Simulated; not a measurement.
# C3H6FNSi: Born-Oppenheimer dynamics

What does C3H6FNSi do in its first 20 fs with a Langevin thermostat, with the temperature set to 700 K?

The runs use an electronic-structure code, Gaussian basis; r2SCAN/6-31G*.

## (1) The relaxed structure

An earlier PBE0-D4 in a triple-zeta def2 set relaxation fixed the geometry.

SMILES `C[Si](C)(F)C#N`, 12 atoms, charge 0, spin multiplicity 1.

Atoms are counted from 1 here; the program's logs count them from 0.

Bond lengths: C1–Si2 1.845 Å, C1–H7 1.093 Å, C1–H8 1.092 Å, C1–H9 1.093 Å, Si2–C3 1.845 Å, Si2–F4 1.597 Å, Si2–C5 1.860 Å, C3–H10 1.092 Å, C3–H11 1.093 Å, C3–H12 1.093 Å, C5–N6 1.152 Å. Angles: Si2–C1–H7 110.6°, Si2–C1–H8 110.8°, Si2–C1–H9 110.5°, H7–C1–H8 108.4°, H7–C1–H9 108.3°, H8–C1–H9 108.2°, C1–Si2–C3 115.5°, C1–Si2–F4 109.6°, C1–Si2–C5 108.1°, C3–Si2–F4 109.6°, C3–Si2–C5 108.1°, F4–Si2–C5 105.4°, Si2–C3–H10 110.8°, Si2–C3–H11 110.6°, Si2–C3–H12 110.5°, H10–C3–H11 108.4°, H10–C3–H12 108.2°, H11–C3–H12 108.3° and more.

## (2) Dynamics

in.yaml reads:

```yaml
crystal:
  periodic: [false, false, false]
  atoms:
    - {symbol: C, position_ang: [-1.250998, -0.573096, 0.939219]}
    - {symbol: Si, position_ang: [-0.187024, -0.005299, -0.457286]}
    - {symbol: C, position_ang: [1.617772, -0.338975, -0.267341]}
    - {symbol: F, position_ang: [-0.709470, -0.645063, -1.823579]}
    - {symbol: C, position_ang: [-0.418624, 1.830460, -0.651546]}
    - {symbol: N, position_ang: [-0.542409, 2.973248, -0.723983]}
    - {symbol: H, position_ang: [-1.158898, -1.653110, 1.078212]}
    - {symbol: H, position_ang: [-2.299991, -0.337918, 0.747933]}
    - {symbol: H, position_ang: [-0.955728, -0.081448, 1.869521]}
    - {symbol: H, position_ang: [2.173150, 0.027912, -1.132922]}
    - {symbol: H, position_ang: [1.802048, -1.411543, -0.167975]}
    - {symbol: H, position_ang: [2.007272, 0.159631, 0.623749]}
basis:
  gaussian: {orbitals: "6-31G*"}
hamiltonian: {xc: {name: r2SCAN}}
md: {timestep: 1 fs, n_steps: 20, ensemble: nvt_langevin, temperature: 700, initial_velocities: maxwell_boltzmann, friction: 0.01, seed: 365}
```

On the command line:

```
$ dft run in.yaml --threads 4 --pin off --events-out ev --progress --plain --max-ram 10444MiB
```

What it wrote:

```text
Functional definition: r2SCAN
  name "r2SCAN"
  cite "Furness, Kaplan, Ning, Perdew & Sun, J. Phys. Chem. Lett. 11, 8208 (2020) doi:10.1021/acs.jpclett.0c02405"
  cite "Furness, Kaplan, Ning, Perdew & Sun, J. Phys. Chem. Lett. 11, 9248 (2020) doi:10.1021/acs.jpclett.0c03077"
  parent r2scan
  parameter k0 = 0.174
  parameter k1 = 0.065
  parameter a1 = 4.9479
  exchange = r2scan_x(k0 = k0, k1 = k1, a1 = a1)
  correlation = r2scan_c
1267 factors; their error is unknown
mean field evaluation 1: about -15279.3410 eV, gradient 7.2e1 eV
mean field evaluation 2: about -15267.6409 eV, gradient 9.9e1 eV
mean field evaluation 4: about -15290.3565 eV, gradient 3.8e0 eV
mean field evaluation 8: about -15290.3932 eV, gradient 2.1e-1 eV
mean field evaluation 16: about -15290.3064 eV, gradient 1.2e-4 eV
mean field -15290.30638570 eV, -561.9083955326 hartree, gradient 7.2e-6 eV, S^2 0.000000; 0 other end points of the search recorded, 0 dependent functions left out
the calculation of the forces begins
reference -15290.30639408 eV, -561.9083958406 hartree; 27, 27 occupied and 79, 79 virtual orbitals, 1267 factors
md step     0: t =     0.00 fs  T =   641.7 K  F+E_penalty+E_count = -15290.30638570 eV  E_kin = 0.995302 eV  (29 SCF iters)
these checks for a lower state are left out or cut short: starts, cluster_reference, orbital_swaps, neighbouring_geometries, increment
1267 factors; their error is unknown
mean field -15290.19410034 eV, -561.9042691215 hartree, gradient 1.7e-5 eV, S^2 0.000000; 0 other end points of the search recorded, 0 dependent functions left out
the calculation of the forces begins
reference -15290.19410869 eV, -561.9042694286 hartree; 27, 27 occupied and 79, 79 virtual orbitals, 1267 factors
md step     1: t =     1.00 fs  T =   596.6 K  F+E_penalty+E_count = -15290.19410034 eV  E_kin = 0.925392 eV  (31 SCF iters)
these checks for a lower state are left out or cut short: starts, cluster_reference, orbital_swaps, neighbouring_geometries, increment
1267 factors; their error is unknown
mean field evaluation 32: about -15290.0399 eV, gradient 1.7e-5 eV
mean field -15290.03988535 eV, -561.8986018253 hartree, gradient 1.7e-5 eV, S^2 0.000000; 0 other end points of the search recorded, 0 dependent functions left out
the calculation of the forces begins
reference -15290.03989370 eV, -561.8986021323 hartree; 27, 27 occupied and 79, 79 virtual orbitals, 1267 factors
md step     2: t =     2.00 fs  T =   467.7 K  F+E_penalty+E_count = -15290.03988535 eV  E_kin = 0.725406 eV  (31 SCF iters)
these checks for a lower state are left out or cut short: starts, cluster_reference, orbital_swaps, neighbouring_geometries, increment
1267 factors; their error is unknown
mean field -15290.07183589 eV, -561.8997759859 hartree, gradient 1.8e-5 eV, S^2 0.000000; 0 other end points of the search recorded, 0 dependent functions left out
the calculation of the forces begins
reference -15290.07184426 eV, -561.8997762936 hartree; 27, 27 occupied and 79, 79 virtual orbitals, 1267 factors
md step     3: t =     3.00 fs  T =   473.9 K  F+E_penalty+E_count = -15290.07183589 eV  E_kin = 0.735032 eV  (31 SCF iters)
these checks for a lower state are left out or cut short: starts, cluster_reference, orbital_swaps, neighbouring_geometries, increment
1267 factors; their error is unknown
mean field -15290.16178481 eV, -561.9030815478 hartree, gradient 1.8e-5 eV, S^2 0.000000; 0 other end points of the search recorded, 0 dependent functions left out
the calculation of the forces begins
reference -15290.16179322 eV, -561.9030818569 hartree; 27, 27 occupied and 79, 79 virtual orbitals, 1267 factors
md step     4: t =     4.00 fs  T =   520.3 K  F+E_penalty+E_count = -15290.16178481 eV  E_kin = 0.807116 eV  (31 SCF iters)
these checks for a lower state are left out or cut short: starts, cluster_reference, orbital_swaps, neighbouring_geometries, increment
1267 factors; their error is unknown
mean field -15290.11880864 eV, -561.9015022027 hartree, gradient 1.7e-5 eV, S^2 0.000000; 0 other end points of the search recorded, 0 dependent functions left out
the calculation of the forces begins
reference -15290.11881710 eV, -561.9015025135 hartree; 27, 27 occupied and 79, 79 virtual orbitals, 1267 factors
md step     5: t =     5.00 fs  T =   504.5 K  F+E_penalty+E_count = -15290.11880864 eV  E_kin = 0.782464 eV  (31 SCF iters)
these checks for a lower state are left out or cut short: starts, cluster_reference, orbital_swaps, neighbouring_geometries, increment
1267 factors; their error is unknown
mean field -15289.98394047 eV, -561.8965458891 hartree, gradient 1.6e-5 eV, S^2 0.000000; 0 other end points of the search recorded, 0 dependent functions left out
the calculation of the forces begins
reference -15289.98394897 eV, -561.8965462014 hartree; 27, 27 occupied and 79, 79 virtual orbitals, 1267 factors
md step     6: t =     6.00 fs  T =   412.4 K  F+E_penalty+E_count = -15289.98394047 eV  E_kin = 0.639652 eV  (32 SCF iters)
these checks for a lower state are left out or cut short: starts, cluster_reference, orbital_swaps, neighbouring_geometries, increment
1267 factors; their error is unknown
mean field evaluation 64: about -15289.8757 eV, gradient 3.1e-1 eV
mean field -15289.87588574 eV, -561.8925749510 hartree, gradient 1.6e-5 eV, S^2 0.000000; 0 other end points of the search recorded, 0 dependent functions left out
the calculation of the forces begins
reference -15289.87589427 eV, -561.8925752644 hartree; 27, 27 occupied and 79, 79 virtual orbitals, 1267 factors
md step     7: t =     7.00 fs  T =   342.0 K  F+E_penalty+E_count = -15289.87588574 eV  E_kin = 0.530445 eV  (32 SCF iters)
these checks for a lower state are left out or cut short: starts, cluster_reference, orbital_swaps, neighbouring_geometries, increment
1267 factors; their error is unknown
mean field -15289.86394759 eV, -561.8921362320 hartree, gradient 1.7e-5 eV, S^2 0.000000; 0 other end points of the search recorded, 0 dependent functions left out
the calculation of the forces begins
reference -15289.86395613 eV, -561.8921365458 hartree; 27, 27 occupied and 79, 79 virtual orbitals, 1267 factors
md step     8: t =     8.00 fs  T =   326.6 K  F+E_penalty+E_count = -15289.86394759 eV  E_kin = 0.506568 eV  (31 SCF iters)
these checks for a lower state are left out or cut short: starts, cluster_reference, orbital_swaps, neighbouring_geometries, increment
1267 factors; their error is unknown
mean field -15289.95683647 eV, -561.8955498354 hartree, gradient 1.8e-5 eV, S^2 0.000000; 0 other end points of the search recorded, 0 dependent functions left out
the calculation of the forces begins
reference -15289.95684500 eV, -561.8955501487 hartree; 27, 27 occupied and 79, 79 virtual orbitals, 1267 factors
md step     9: t =     9.00 fs  T =   417.0 K  F+E_penalty+E_count = -15289.95683647 eV  E_kin = 0.646782 eV  (32 SCF iters)
these checks for a lower state are left out or cut short: starts, cluster_reference, orbital_swaps, neighbouring_geometries, increment
1267 factors; their error is unknown
mean field -15290.05086509 eV, -561.8990053235 hartree, gradient 1.9e-5 eV, S^2 0.000000; 0 other end points of the search recorded, 0 dependent functions left out
the calculation of the forces begins
reference -15290.05087359 eV, -561.8990056357 hartree; 27, 27 occupied and 79, 79 virtual orbitals, 1267 factors
md step    10: t =    10.00 fs  T =   452.5 K  F+E_penalty+E_count = -15290.05086509 eV  E_kin = 0.701841 eV  (31 SCF iters)
these checks for a lower state are left out or cut short: starts, cluster_reference, orbital_swaps, neighbouring_geometries, increment
1267 factors; their error is unknown
mean field evaluation 96: about -15290.0281 eV, gradient 1.9e-5 eV
mean field -15290.02807748 eV, -561.8981678943 hartree, gradient 1.9e-5 eV, S^2 0.000000; 0 other end points of the search recorded, 0 dependent functions left out
the calculation of the forces begins
reference -15290.02808596 eV, -561.8981682056 hartree; 27, 27 occupied and 79, 79 virtual orbitals, 1267 factors
md step    11: t =    11.00 fs  T =   410.8 K  F+E_penalty+E_count = -15290.02807748 eV  E_kin = 0.637195 eV  (31 SCF iters)
these checks for a lower state are left out or cut short: starts, cluster_reference, orbital_swaps, neighbouring_geometries, increment
1267 factors; their error is unknown
mean field -15289.90757341 eV, -561.8937394513 hartree, gradient 2.0e-5 eV, S^2 0.000000; 0 other end points of the search recorded, 0 dependent functions left out
the calculation of the forces begins
reference -15289.90758187 eV, -561.8937397621 hartree; 27, 27 occupied and 79, 79 virtual orbitals, 1267 factors
md step    12: t =    12.00 fs  T =   317.6 K  F+E_penalty+E_count = -15289.90757341 eV  E_kin = 0.492578 eV  (31 SCF iters)
these checks for a lower state are left out or cut short: starts, cluster_reference, orbital_swaps, neighbouring_geometries, increment
1267 factors; their error is unknown
mean field -15289.87080736 eV, -561.8923883238 hartree, gradient 2.0e-5 eV, S^2 0.000000; 0 other end points of the search recorded, 0 dependent functions left out
the calculation of the forces begins
reference -15289.87081582 eV, -561.8923886349 hartree; 27, 27 occupied and 79, 79 virtual orbitals, 1267 factors
md step    13: t =    13.00 fs  T =   302.2 K  F+E_penalty+E_count = -15289.87080736 eV  E_kin = 0.468814 eV  (32 SCF iters)
these checks for a lower state are left out or cut short: starts, cluster_reference, orbital_swaps, neighbouring_geometries, increment
1267 factors; their error is unknown
mean field -15289.94392016 eV, -561.8950751695 hartree, gradient 2.0e-5 eV, S^2 0.000000; 0 other end points of the search recorded, 0 dependent functions left out
the calculation of the forces begins
reference -15289.94392864 eV, -561.8950754815 hartree; 27, 27 occupied and 79, 79 virtual orbitals, 1267 factors
md step    14: t =    14.00 fs  T =   374.9 K  F+E_penalty+E_count = -15289.94392016 eV  E_kin = 0.581450 eV  (32 SCF iters)
these checks for a lower state are left out or cut short: starts, cluster_reference, orbital_swaps, neighbouring_geometries, increment
1267 factors; their error is unknown
mean field -15290.00003582 eV, -561.8971373821 hartree, gradient 2.1e-5 eV, S^2 0.000000; 0 other end points of the search recorded, 0 dependent functions left out
the calculation of the forces begins
reference -15290.00004435 eV, -561.8971376954 hartree; 27, 27 occupied and 79, 79 virtual orbitals, 1267 factors
md step    15: t =    15.00 fs  T =   409.1 K  F+E_penalty+E_count = -15290.00003582 eV  E_kin = 0.634586 eV  (32 SCF iters)
these checks for a lower state are left out or cut short: starts, cluster_reference, orbital_swaps, neighbouring_geometries, increment
1267 factors; their error is unknown
mean field evaluation 128: about -15289.9587 eV, gradient 1.0e-4 eV
mean field -15289.95866078 eV, -561.8956168773 hartree, gradient 2.0e-5 eV, S^2 0.000000; 0 other end points of the search recorded, 0 dependent functions left out
the calculation of the forces begins
reference -15289.95866935 eV, -561.8956171922 hartree; 27, 27 occupied and 79, 79 virtual orbitals, 1267 factors
md step    16: t =    16.00 fs  T =   369.7 K  F+E_penalty+E_count = -15289.95866078 eV  E_kin = 0.573513 eV  (32 SCF iters)
these checks for a lower state are left out or cut short: starts, cluster_reference, orbital_swaps, neighbouring_geometries, increment
1267 factors; their error is unknown
mean field -15289.87208055 eV, -561.8924351127 hartree, gradient 1.9e-5 eV, S^2 0.000000; 0 other end points of the search recorded, 0 dependent functions left out
the calculation of the forces begins
reference -15289.87208916 eV, -561.8924354289 hartree; 27, 27 occupied and 79, 79 virtual orbitals, 1267 factors
md step    17: t =    17.00 fs  T =   305.2 K  F+E_penalty+E_count = -15289.87208055 eV  E_kin = 0.473381 eV  (32 SCF iters)
these checks for a lower state are left out or cut short: starts, cluster_reference, orbital_swaps, neighbouring_geometries, increment
1267 factors; their error is unknown
mean field -15289.82824120 eV, -561.8908240464 hartree, gradient 1.9e-5 eV, S^2 0.000000; 0 other end points of the search recorded, 0 dependent functions left out
the calculation of the forces begins
reference -15289.82824983 eV, -561.8908243633 hartree; 27, 27 occupied and 79, 79 virtual orbitals, 1267 factors
1267 factors; their error is unknown
mean field evaluation 160: about -15289.8282 eV, gradient 9.5e-3 eV
mean field -15289.82824120 eV, -561.8908240464 hartree, gradient 2.0e-5 eV, S^2 0.000000; 1 other end points of the search recorded, 0 dependent functions left out
the calculation of the forces begins
reference -15289.82824983 eV, -561.8908243633 hartree; 27, 27 occupied and 79, 79 virtual orbitals, 1267 factors
md step    18: t =    18.00 fs  T =   296.7 K  F+E_penalty+E_count = -15289.82824120 eV  E_kin = 0.460202 eV  (31 SCF iters)
these checks for a lower state are left out or cut short: starts, cluster_reference, orbital_swaps, neighbouring_geometries, increment
1267 factors; their error is unknown
mean field -15289.86151352 eV, -561.8920467815 hartree, gradient 1.9e-5 eV, S^2 0.000000; 0 other end points of the search recorded, 0 dependent functions left out
the calculation of the forces begins
reference -15289.86152213 eV, -561.8920470981 hartree; 27, 27 occupied and 79, 79 virtual orbitals, 1267 factors
md step    19: t =    19.00 fs  T =   324.3 K  F+E_penalty+E_count = -15289.86151352 eV  E_kin = 0.503003 eV  (32 SCF iters)
these checks for a lower state are left out or cut short: starts, cluster_reference, orbital_swaps, neighbouring_geometries, increment
1267 factors; their error is unknown
mean field -15289.91448787 eV, -561.8939935529 hartree, gradient 2.0e-5 eV, S^2 0.000000; 0 other end points of the search recorded, 0 dependent functions left out
the calculation of the forces begins
reference -15289.91449646 eV, -561.8939938686 hartree; 27, 27 occupied and 79, 79 virtual orbitals, 1267 factors
1267 factors; their error is unknown
mean field evaluation 192: about -15290.0043 eV, gradient 6.3e-2 eV
mean field -15289.91448787 eV, -561.8939935529 hartree, gradient 2.1e-5 eV, S^2 0.000000; 1 other end points of the search recorded, 0 dependent functions left out
the calculation of the forces begins
reference -15289.91449646 eV, -561.8939938686 hartree; 27, 27 occupied and 79, 79 virtual orbitals, 1267 factors
md step    20: t =    20.00 fs  T =   358.0 K  F+E_penalty+E_count = -15289.91448787 eV  E_kin = 0.555274 eV  (31 SCF iters)
Total energy: -15289.91449646 eV, -561.8939938686 hartree
Atom 0 at    -1.241784    -0.542972     1.068177 Å, force    -1.025252    -0.283247     0.086703 eV/Å
Atom 1 at    -0.249240    -0.079115    -0.474757 Å, force     1.824357     1.350084     0.769094 eV/Å
Atom 2 at     1.694612    -0.218680    -0.171305 Å, force    -1.013415    -1.171000    -0.691339 eV/Å
Atom 3 at    -0.666851    -0.577884    -1.955231 Å, force    -0.172993    -0.348622     0.590406 eV/Å
Atom 4 at    -0.445921     1.817826    -0.638485 Å, force    -0.008757    -0.558869    -0.281207 eV/Å
Atom 5 at    -0.462805     2.954857    -0.913191 Å, force    -0.042003    -0.211295     0.239034 eV/Å
Atom 6 at    -1.113788    -1.549825     1.506272 Å, force     0.462349     0.238031    -0.312491 eV/Å
Atom 7 at    -2.343204    -0.492934     0.919539 Å, force     0.416966     0.203674    -0.256180 eV/Å
Atom 8 at    -1.046371     0.198548     1.875643 Å, force     0.224702    -0.268675    -0.508272 eV/Å
Atom 9 at     2.249379     0.193426    -1.022819 Å, force    -0.178145    -0.011337    -0.149299 eV/Å
Atom 10 at     2.078891    -1.275708    -0.018707 Å, force    -0.507113     1.113801     0.064078 eV/Å
Atom 11 at     1.941773     0.421851     0.671633 Å, force     0.019304    -0.052544     0.449474 eV/Å
Dipole moment:     0.094302    -0.777934     0.523163 e Å
```

It took 49 s on 4 threads of Arm Neoverse V1, shared host.

## (3) Frames and traces

Step by step, with energies from the first frame:

| time (fs) | T (K) | potential (meV) | C3–H11 (Å) |
| --- | --- | --- | --- |
| 0.0 | 642 | 0.0 | 1.093 |
| 1.0 | 597 | 112.3 | 1.039 |
| 2.0 | 468 | 266.5 | 1.010 |
| 3.0 | 474 | 234.6 | 1.025 |
| 4.0 | 520 | 144.6 | 1.074 |
| 5.0 | 504 | 187.6 | 1.130 |
| 6.0 | 412 | 322.4 | 1.174 |
| 7.0 | 342 | 430.5 | 1.198 |
| 8.0 | 327 | 442.4 | 1.197 |
| 9.0 | 417 | 349.6 | 1.169 |
| 10.0 | 452 | 255.5 | 1.119 |
| 11.0 | 411 | 278.3 | 1.064 |
| 12.0 | 318 | 398.8 | 1.025 |
| 13.0 | 302 | 435.6 | 1.016 |
| 14.0 | 375 | 362.5 | 1.037 |
| 15.0 | 409 | 306.4 | 1.080 |
| 16.0 | 370 | 347.7 | 1.125 |
| 17.0 | 305 | 434.3 | 1.156 |
| 18.0 | 297 | 478.1 | 1.166 |
| 19.0 | 324 | 444.9 | 1.158 |
| 20.0 | 358 | 391.9 | 1.135 |

Positions (Å) and forces (eV/Å) at 20.0 fs:

```xyz
12

C    -1.242   -0.543    1.068   -1.025   -0.283    0.087
Si   -0.249   -0.079   -0.475    1.824    1.350    0.769
C     1.695   -0.219   -0.171   -1.013   -1.171   -0.691
F    -0.667   -0.578   -1.955   -0.173   -0.349    0.590
C    -0.446    1.818   -0.638   -0.009   -0.559   -0.281
N    -0.463    2.955   -0.913   -0.042   -0.211    0.239
H    -1.114   -1.550    1.506    0.462    0.238   -0.312
H    -2.343   -0.493    0.920    0.417    0.204   -0.256
H    -1.046    0.199    1.876    0.225   -0.269   -0.508
H     2.249    0.193   -1.023   -0.178   -0.011   -0.149
H     2.079   -1.276   -0.019   -0.507    1.114    0.064
H     1.942    0.422    0.672    0.019   -0.053    0.449
```

## (4) Summary of results

| quantity | value |
| --- | --- |
| length | 20 steps of 1.0 fs |
| temperature, first and last frame | 642, 358 K |
| temperature, second half | mean 356 K, from 297 to 452 K |
| swing of the potential | 478 meV |
| range of C3–H11 | 1.010 to 1.198 Å |

In words: From 642 K at the start the temperature swings between 297 and 642 K: with 12 atoms it has no steady value yet; starting near a minimum, about half of the kinetic energy flows into the potential. C3–H11 swings most, by 0.19 Å; no bond breaks. A run of 20 fs gives no averages.
